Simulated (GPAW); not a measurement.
BaHg in GPAW: convergence with plane-wave cutoff (eV)

Input of the first run (plane-wave cutoff (eV) 200); the others differ in this setting and in those tied to it:

File run.py:

```python
from ase.dft.bandgap import bandgap
from ase.io import read, write
from ase.units import GPa
from gpaw import GPAW, PW, setup_paths

setup_paths.insert(0, '.')

atoms = read('BaHg.xyz')

calc = GPAW(mode=PW(200),
            xc='PBE',
            kpts={'size': (7, 7, 7), 'gamma': True},
            occupations={'name': 'fermi-dirac', 'width': 0.05},
            setups={'Ba': 'jth', 'Hg': 'jth'},
            nbands=-9,
            convergence={'density': 1e-05, 'energy': 1e-05},
            maxiter=100,
            txt='gpaw.txt')
atoms.calc = calc
energy = atoms.get_potential_energy()
forces = atoms.get_forces()
stress = atoms.get_stress()
calc.write('gs.gpw')
write('result.traj', atoms)
print(f'Energy: {energy:.6f} eV')
print('Forces (eV/A):')
print(forces.round(4))
print('Stress (GPa):', (stress / GPa).round(3))
print('Fermi level:', round(calc.get_fermi_level(), 4), 'eV')
print(f'Gap: {bandgap(calc)[0]:.4f} eV, direct: {bandgap(calc, direct=True)[0]:.4f} eV')
```

Contents of BaHg.xyz:

```xyz
2
Lattice="4.1787600400 0.0000000000 0.0000000000 0.0000000000 4.1787600400 0.0000000000 0.0000000000 0.0000000000 4.1787600400" Properties=species:S:1:pos:R:3 pbc="T T T"
Hg     2.0893800200      2.0893800200      2.0893800200
Ba     0.0000000000      0.0000000000      0.0000000000
```

Potentials or basis: JTH PAW 2.0, PBE, pw.

Command:

```bash
$ OMP_NUM_THREADS=1 python run.py
```

The cell comes from a database or a generator and needn't be the stable form of this composition.

Hardware: 1 thread of Arm Neoverse V1, on a shared host.

| plane-wave cutoff (eV) | energy less the tightest run, at zero smearing (meV/atom) | pressure (GPa) | SCF cycles | CPU time (s) | peak memory (GiB) |
| --- | --- | --- | --- | --- | --- |
| 200 | 318.60 | -6.59 | 11 | 6.3 | 0.13 |
| 250 | 50.07 | -0.12 | 11 | 7.2 | 0.13 |
| 300 | 19.27 | 0.40 | 12 | 11 | 0.14 |
| 350 | 0.10 | 0.43 | 11 | 10 | 0.14 |
| 400 | -6.67 | 0.81 | 12 | 12 | 0.15 |
| 500 | -0.28 | 0.59 | 12 | 20 | 0.16 |
| 600 | -4.00 | 0.69 | 12 | 22 | 0.17 |
| 800 | -0.15 | 0.61 | 12 | 33 | 0.2 |
| 1000 | 0.00 | 0.65 | 12 | 36 | 0.24 |

Against the tightest run, the energy stays within 1 meV/atom from 800 on; the pressure stays within 0.1 GPa from 500 on. The tightest run that finished is the yardstick and may itself not be fully converged.

Caveat, for the tightest run too: this set's barium file shifts pressures by 1.5 GPa and gaps by 0.1 eV against other sets; the program truncates these outside data sets. Spin-orbit coupling is left out, which matters for the levels of Ba, Hg.
